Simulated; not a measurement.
# Zr: response to strain

Zr is deformed so: equal xy, yz and zx engineering shear strains of +2 %. What stress and forces result, by LAPW, PAW and all-electron datasets made for the crystal?

Program: an electronic-structure code. Level of theory: DFT PBE, scalar-relativistic. These are calculated values, not measurements.

### Step 1. Starting point

The structure is hexagonal, space group P6_3/mmc (No. 194). The conventional cell has a = 3.232 Å, b = 3.232 Å, c = 5.147 Å, α = 90.00°, β = 90.00°, γ = 120.00°. Zr (site symmetry -6m2) is surrounded by 12 Zr at 3.18 to 3.23 Å.

As a file:

```cif
data_structure
_symmetry_space_group_name_H-M 'P 1'
_symmetry_Int_Tables_number 1
_cell_length_a 3.2320
_cell_length_b 3.2320
_cell_length_c 5.1470
_cell_angle_alpha 90.000
_cell_angle_beta 90.000
_cell_angle_gamma 120.000
_cell_volume 46.56
loop_
_atom_site_label
_atom_site_type_symbol
_atom_site_fract_x
_atom_site_fract_y
_atom_site_fract_z
_atom_site_occupancy
Zr1 Zr 0.33333 0.66667 0.25000 1
Zr2 Zr 0.66667 0.33333 0.75000 1
```

Atoms are numbered in the order of the input: Zr1, Zr2.

### Step 2. The deformed structure

Space group P6_3/mmc before, P-1 after.

### Step 3. All-electron LAPW

The input, input.yaml:

```yaml
crystal:
  lattice:
    - [3.2319982225, 0.0323199822, 0.0323199822]
    - [-1.5880091855, 2.7828325745, 0.0118299345]
    - [0.05147, 0.05147, 5.147]
  atoms:
    - { symbol: Zr, position: [0.3333333333, 0.6666666667, 0.25] }
    - { symbol: Zr, position: [0.6666666667, 0.3333333333, 0.75] }
kpoints:
  mp_grid: { grid: [13, 13, 7] }
  band_path:
    path:
      - [0.0, 0.0, 0.0]
      - [0.0, -0.5, 0.0]
      - [0.0, 0.0, 0.5]
      - [0.0, 0.0, 0.0]
      - [-0.5, 0.0, 0.0]
      - [-0.5, 0.5, -0.5]
      - [0.0, 0.0, 0.0]
      - [-0.5, 0.0, -0.5]
      - [-0.5, 0.5, 0.0]
    npoints: 5
scf:
  occupations: { method: fermi_dirac, width: 0.08 }
hamiltonian:
  xc: pbe
  pseudopotentials: { kind: all_electron, lapw: { basis_error: 0.001 } }
output:
  forces: true
  stress: true
  eigenvalues: true
```

Run with:

```bash
$ dft run input.yaml --threads 1 --pin off --max-ram 3072MiB --backend cpu --events-out ev --progress --plain --runs-dir out
```

The program printed, cut to the lines that bear on the results:

```text
LAPW: plane waves up to 6.817 Å⁻¹, error target 1.0e-3 eV per atom; small_component_spin mean_spin; Zr in spheres of 1.574 Å, 22 of its electrons in bands, Dirac shells []
[...]
Pseudopotentials: kind: all_electron
Pseudopotential: Zr, LAPW, valence charge 22, Koelling and Harmon's equation, gaussian nucleus
Functional definition: PBE
[...]
Crystal: 2 atoms, lattice volume = 46.548 Å³
Basis set: ecut = 177.05943315536723 eV, 253 PW (Γ), exchange–correlation at level 2
Bands: 27, of which v1, the nominal top of the filled ones, is band 22 counted from 1 (21 counted from 0)
Symmetry: 2 space group operations
Space group: P-1 (ITA 2), of the structure as read, at distance tolerance 3.6e-5 Å
k-points: 592 of 1183
[...]
SCF iter   1: F=—  HF=-195854.407234 eV  |F-HF|=—  |Δ(HF+E_count)|=         —  Δρ=1.91e-2  dr2=1.60e-1  ethr=3.60e-4  ⟨swp⟩=2.7  Hψ=106213  notcnv=0
[...]
the basis was enlarged: its passes take 285.4 KiB over the memory plan, 1 of 1 planned eigensolver slots
[...]
SCF iter   8: F=-195854.238512 eV  HF=-195854.238512 eV  |F-HF|=7.31e-9  |Δ(HF+E_count)|=   4.23e-8  Δρ=8.61e-6  dr2=3.89e-8  ethr=8.01e-10  ⟨swp⟩=2.1  Hψ=49929  notcnv=0
[...]
NSCF: frozen V_eff on 41 k-points
SCF converged after 8 iterations
Free energy (F): -195854.238512 eV
[...]
E sigma→0 (E₀):  -195854.216128 eV
Entropy (-TS):   -0.044768 eV (-22.384 meV/atom)
Fermi energy:    15.761281 eV
[...]
--- Forces (eV/Å), atoms counted from 1 ---
  atom   1  Zr    -0.03629396     0.00182447     0.00510337
  atom   2  Zr     0.03629396    -0.00182447    -0.00510337
[...]
--- Stress (GPa, compression-positive) ---
        0.285085      -0.883977      -0.460918
       -0.883977       0.328814      -0.456851
       -0.460918      -0.456851       0.936815
  P = ⅓ Tr σ = 0.5169 GPa (5.169 kbar)
--- Band table (eV; the first three rows and the last of 592) ---
[...]
```

Run time: 1.8 min. Hardware: 1 thread of Arm Neoverse V2, shared host; peak memory 1.1 GiB.

In short: pressure 0.52 GPa; no gap; largest force 0.037 eV/Å.

### Step 4. PAW with frozen cores

The input, input.yaml:

```yaml
crystal:
  lattice:
    - [3.2319982225, 0.0323199822, 0.0323199822]
    - [-1.5880091855, 2.7828325745, 0.0118299345]
    - [0.05147, 0.05147, 5.147]
  atoms:
    - { symbol: Zr, position: [0.3333333333, 0.6666666667, 0.25] }
    - { symbol: Zr, position: [0.6666666667, 0.3333333333, 0.75] }
kpoints:
  mp_grid: { grid: [13, 13, 7] }
scf:
  occupations: { method: fermi_dirac, width: 0.08 }
hamiltonian:
  xc: pbe
  pseudopotentials: { kind: paw }
output:
  forces: true
  stress: true
  eigenvalues: true
  efg: { contact_densities: true }
  write_density: true
  write_potential: true
  elf: true
  volumetric_format: npy
```

Run with:

```bash
$ dft run input.yaml --threads 1 --pin off --max-ram 3072MiB --backend cpu --events-out ev --progress --plain --runs-dir out
```

The program printed:

```text
Zr: output.efg is read without spin–orbit coupling, which moves field gradients at and beside such atoms by some per cent and up to a factor of two; PAW files take it under magnetization.noncollinear and magnetization.spin_orbit
Engine: dft
Pseudopotentials: kind: paw
Pseudopotential: Zr, paw, valence charge 12, recommended cutoff 420 eV (normal)
[... 1 set-up line as earlier in the session ...]
  parameter kappa = 0.804
  parameter beta = 0.06672455060314922
  exchange = pbe_x(kappa = kappa, mu = beta*pi^2/3)
  correlation = pbe_c(beta = beta)
Crystal: 2 atoms, lattice volume = 46.548 Å³
Basis set: ecut = 420 eV, 925 PW (Γ), exchange–correlation on 48×48×72 points (8 copies of the dense FFT grid, shifted against one another)
Bands: 16, of which v1, the nominal top of the filled ones, is band 12 counted from 1 (11 counted from 0)
[... 2 set-up lines as earlier in the session ...]
k-points: 592 of 1183
Non-local potential: Zr, projectors of the file, l = 0: 3, l = 1: 2, l = 2: 2, l = 3: 2
PAW form: soft (Blöchl's): semilocal exchange-correlation on the pseudo side does not see the compensation charge
PAW one-centre angular grid: Zr, 590 points (default); XC on 64 Gauss nodes
Initial density: superposition of atomic densities (neutral atoms: chi_scale 0, normalization atom), corrected by the library's trained network
Initial wavefunctions: pseudopotential atomic-orbital guess
Functional: x = pbe(κ = 0.804, μ = 0.2195149727645171), c = pbe(β = 0.06672455060314922)
SCF iter   1: F=—  HF=-8367.687020 eV  |F-HF|=—  |Δ(HF+E_count)|=         —  Δρ=2.86e-3  dr2=1.45e-3  ethr=1.77e-3  ⟨swp⟩=4.7  Hψ=40264  notcnv=0
preconditioner: auto → Kerker (q_TF=auto, 2.443 Å⁻¹)  [metal: Δε(μ)=0.001 eV  Ē_g=3.146 eV  σ=0.080 eV  W_gap=0.00  n_scr=10 (ndim 8)  ℏωp=15.4 eV  f_vac=0.000  D(μ)=2.07/eV (n_scr^D=22)]
SCF iter   2: F=—  HF=-8367.686315 eV  |F-HF|=—  |Δ(HF+E_count)|=   7.05e-4  Δρ=1.73e-3  dr2=5.83e-4  ethr=6.04e-6  ⟨swp⟩=2.7  Hψ=20836  notcnv=0
SCF iter   3: F=—  HF=-8367.686654 eV  |F-HF|=—  |Δ(HF+E_count)|=   3.39e-4  Δρ=2.89e-4  dr2=2.64e-5  ethr=2.43e-6  ⟨swp⟩=3.0  Hψ=17139  notcnv=0
SCF iter   4: F=—  HF=-8367.686642 eV  |F-HF|=—  |Δ(HF+E_count)|=   1.12e-5  Δρ=1.11e-4  dr2=4.48e-6  ethr=1.10e-7  ⟨swp⟩=2.5  Hψ=15725  notcnv=0
iter 5 did not close the SCF: its close was put off for the readings that it lacked (scf_convergence_deferred on its scf_iter line)
SCF iter   5: F=-8367.686642 eV  HF=-8367.686642 eV  |F-HF|=3.37e-9  |Δ(HF+E_count)|=   5.11e-7  Δρ=1.47e-5  dr2=6.72e-8  ethr=1.87e-8  ⟨swp⟩=3.0  Hψ=17474  notcnv=0
SCF iter   6: F=-8367.686642 eV  HF=-8367.686642 eV  |F-HF|=1.31e-9  |Δ(HF+E_count)|=   8.80e-9  Δρ=3.22e-6  dr2=3.47e-9  ethr=2.80e-10  ⟨swp⟩=4.9  Hψ=52951  notcnv=0
SCF 1 converged in 6 iterations: F = -8367.686642 eV  dr2 = 3.47e-9
SCF converged after 6 iterations
Free energy (F): -8367.686642 eV
Harris-Foulkes:  -8367.686642 eV  (|F-HF|=1.31e-9)
Internal energy: -8367.641867 eV  (E = F + TS)
E sigma→0 (E₀):  -8367.664254 eV
Entropy (-TS):   -0.044775 eV (-22.387 meV/atom)
Fermi energy:    13.994245 eV
--- Per-component energies (eV) ---
  E_band       = -193.490689
  E_kinetic    = 665.312165
  E_local      = -1253.867511  (includes V_loc(G=0)·N_el)
  E_nonlocal   = 161.094096
  E_hartree    = 388.226487
  E_xc         = -322.930683
  E_vxc        = -381.337867  (∫ρ·V_xc dr)
  E_paw        = -5908.261066  (= ΣΔE_a)
  E_vpaw       = -161.143072  (= ΣTr[D̂ρ^β])
  E_aug_tail   = 0.000049  (compensation charges beyond the density's cutoff)
  E_ewald      = -2097.215403
  E_smearing   = -0.044775  (= −TS)
  E_closure    = 0.000000  (closes the sum)
  Σ components = -8367.686642   (vs F -8367.686642, Δ=0.00e0)
--- Forces (eV/Å), atoms counted from 1 ---
  atom   1  Zr    -0.03625307     0.00182718     0.00510739
  atom   2  Zr     0.03625307    -0.00182718    -0.00510739
  max |Σ_I F_I| component: 0.00e0 eV/Å
--- Stress (GPa, compression-positive) ---
        0.262120      -0.883070      -0.460220
       -0.883070       0.305815      -0.456157
       -0.460220      -0.456157       0.916296
  P = ⅓ Tr σ = 0.4947 GPa (4.947 kbar)
--- PAW observables at the nuclei: V_zz in 10²¹ V/m², potentials from the cell's mean, atoms counted from 1 ---
  atom   1  Zr V_zz =    +4.313438   η = 0.1456   by run symmetry: allowed
            electrostatic potential = -5928.256419 V   contact ρ = 490537.667246 e/Å³
  atom   2  Zr V_zz =    +4.313438   η = 0.1456   by run symmetry: allowed
            electrostatic potential = -5928.256419 V   contact ρ = 490537.667246 e/Å³
--- Band table (eV; the first three rows and the last of 592) ---
  k-point 0: bands = ["-34.8085", "-34.6526", "-13.3400", "-12.4811", "-12.4585", "-12.3472", "-12.3200", "-12.3165", "8.3631", "10.9831", "14.7088", "15.0083", "15.0402", "15.1888", "15.4124", "15.7146"]
  k-point 1: bands = ["-34.8009", "-34.6604", "-13.2929", "-12.4745", "-12.4519", "-12.3826", "-12.3450", "-12.3234", "8.5337", "10.9697", "14.6065", "14.8806", "14.9106", "14.9432", "15.2891", "15.5893"]
  k-point 2: bands = ["-34.7795", "-34.6823", "-13.1595", "-12.5290", "-12.4555", "-12.4328", "-12.3664", "-12.3427", "9.0149", "10.8390", "14.3005", "14.4291", "14.6669", "14.8328", "15.0145", "15.3048"]
  k-point 591: bands = ["-34.6796", "-34.6273", "-13.1508", "-12.9952", "-12.8626", "-12.6520", "-12.5486", "-12.4429", "11.2243", "11.7391", "12.3718", "13.2462", "14.5989", "14.9951", "15.3807", "18.0875"]
```

It took 26 s on 1 thread of Arm Neoverse V2, shared host; peak memory 0.61 GiB.

In short: pressure 0.49 GPa; no gap; largest force 0.037 eV/Å; Vzz Zr1 4.31 (η = 0.15) (10²¹ V/m²).

Density in a lattice plane of the grid's cell (edges 3.23 and 5.15 Å, at 0.333 of the third edge), which holds Zr.

Values in e/Å³, 12 rows by 8 columns:
```
0.18 0.15 0.16 0.23 0.60 1.14 0.95 0.38
0.29 0.17 0.19 0.55 2.31 3.77 3.49 1.44
0.41 0.18 0.21 0.83 3.34 3.46 3.89 2.39
0.31 0.17 0.19 0.51 2.22 3.75 3.54 1.54
0.19 0.16 0.16 0.22 0.55 1.11 1.00 0.42
0.16 0.16 0.16 0.16 0.19 0.24 0.23 0.18
0.19 0.22 0.22 0.18 0.18 0.18 0.18 0.17
0.30 0.51 0.47 0.28 0.20 0.19 0.19 0.20
0.39 0.76 0.71 0.36 0.22 0.20 0.20 0.22
0.28 0.47 0.45 0.28 0.20 0.19 0.19 0.20
0.18 0.21 0.21 0.18 0.18 0.19 0.18 0.17
0.15 0.15 0.16 0.17 0.20 0.24 0.22 0.17
```
Columns run along the first of these edges and rows up along the second, over one cell in 8 and 12 even steps from the bottom left corner. Atoms in the plane (fractional): Zr at (0.67, 0.75).

ELF in the same plane.

Ten even steps from '0' (0.15) to '9' (0.79):
```
1344310002332100
0134200147887520
0022101589999962
0011003898547995
1011014896104996
1011003898547995
0022101589999972
0134200146887520
1244320001332100
2223221111111111
1000011234444321
0000000246776521
0011100136887420
0244320135787410
1345421125786410
0234310135787410
0011100136887520
0000000246777531
1100111234444432
2333221111111111
```
Columns run along the first of these edges and rows up along the second, over one cell in 16 and 20 even steps from the bottom left corner. Atoms in the plane (fractional): Zr at (0.67, 0.75).

Both are smooth fields of the valence electrons: close to the nuclei they are not physical.

The highest ELF values outside the cores: 0.73 between the atoms, 2.3 Å from Zr.

### Step 5. Datasets made for this crystal

Changes to input.yaml since step 4:

```diff
@@ -14,3 +14,3 @@
   xc: pbe
-  pseudopotentials: { kind: paw }
+  pseudopotentials: { kind: all_electron, datasets: crystal }
 output:
@@ -20,5 +20 @@
   efg: { contact_densities: true }
-  write_density: true
-  write_potential: true
-  elf: true
-  volumetric_format: npy
```

Run with:

```bash
$ dft run input.yaml --threads 1 --pin off --max-ram 3072MiB --backend cpu --events-out ev --progress --plain --runs-dir out
```

The program printed, cut to the lines that bear on the results:

```text
[...]
band count auto-derived: 21 (N_el = 24.0; filled up to band 12; 16 by the electrons, moments and atoms)
Zr: output.efg is read without spin–orbit coupling, which moves field gradients at and beside such atoms by some per cent and up to a factor of two; PAW files take it under magnetization.noncollinear and magnetization.spin_orbit
[...]
[... 1 set-up line as earlier in the session ...]
Pseudopotential: Zr, paw, valence charge 12, recommended cutoff 240 eV (normal), Koelling and Harmon's equation, gaussian nucleus
[... 1 set-up line as earlier in the session ...]
[...]
Crystal: 2 atoms, lattice volume = 46.548 Å³
Basis set: ecut = 240 eV, 389 PW (Γ), exchange–correlation on 36×36×54 points (8 copies of the dense FFT grid, shifted against one another)
Bands: 21, of which v1, the nominal top of the filled ones, is band 12 counted from 1 (11 counted from 0)
[... 1 set-up line as earlier in the session ...]
[...]
  atom   1  Zr    -0.03629975     0.00182734     0.00511436
  atom   2  Zr     0.03629975    -0.00182734    -0.00511436
[...]
--- Stress (GPa, compression-positive) ---
        0.284832      -0.883974      -0.461016
       -0.883974       0.328563      -0.456934
       -0.461016      -0.456934       0.936790
  P = ⅓ Tr σ = 0.5167 GPa (5.167 kbar)
--- PAW observables at the nuclei: V_zz in 10²¹ V/m², potentials from the cell's mean, atoms counted from 1 ---
  atom   1  Zr V_zz =    +4.298052   η = 0.1440   by run symmetry: allowed
            electrostatic potential = -5928.245615 V   contact ρ = 490604.457165 e/Å³
  atom   2  Zr V_zz =    +4.298052   η = 0.1440   by run symmetry: allowed
            electrostatic potential = -5928.245615 V   contact ρ = 490604.457165 e/Å³
--- Band table (eV; the first three rows and the last of 592) ---
  k-point 0: bands = ["-33.0417", "-32.8858", "-11.5730", "-10.7149", "-10.6923", "-10.5809", "-10.5532", "-10.5503", "10.1301", "12.7508", "16.4757", "16.7756", "16.8071", "16.9553", "17.1793", "17.4816", "17.8934", "17.9650", "20.1517"]
[...]
```

Wall time 60 s (1 thread of Arm Neoverse V2, shared host); peak memory 1.2 GiB.

Result: pressure 0.52 GPa; no gap; largest force 0.037 eV/Å; Vzz Zr1 4.30 (η = 0.14) (10²¹ V/m²).

### Step 6. Side by side

Stress (GPa, compression positive):

```tsv
method	xx	yy	zz	yz	xz	xy
LAPW	0.29	0.33	0.94	-0.46	-0.46	-0.88
PAW	0.26	0.31	0.92	-0.46	-0.46	-0.88
crystal datasets	0.28	0.33	0.94	-0.46	-0.46	-0.88
```

Forces (eV/Å):

```tsv
atom	LAPW x	LAPW y	LAPW z	PAW x	PAW y	PAW z	crystal datasets x	crystal datasets y	crystal datasets z
Zr1	-0.036	0.002	0.005	-0.036	0.002	0.005	-0.036	0.002	0.005
Zr2	0.036	-0.002	-0.005	0.036	-0.002	-0.005	0.036	-0.002	-0.005
```

```
          method  pressure (GPa)  largest force (eV/Å)  Vzz Zr1 (10²¹ V/m²)  SCF cycles, all passes
            LAPW            0.52                 0.037                    –                       8
             PAW            0.49                 0.037                 4.31                       6
crystal datasets            0.52                 0.037                 4.30                       7
```

### Step 7. Summary of results

| quantity | value |
| --- | --- |
| pressure | LAPW 0.52, PAW 0.49, crystal datasets 0.52 GPa |
| largest shear or deviatoric stress (LAPW) | 0.88 GPa |

What this shows: The largest part of the stress beyond the pressure is 0.88 GPa in size, in the xy component; the atoms are carried along and not relaxed. No run of the undeformed cell stands beside it, so the pressure holds what the given cell had before the change. PAW: stress within 0.02 GPa of LAPW, forces within 1 meV/Å. Crystal datasets: stress within 0.01 GPa of LAPW, forces within 1 meV/Å.
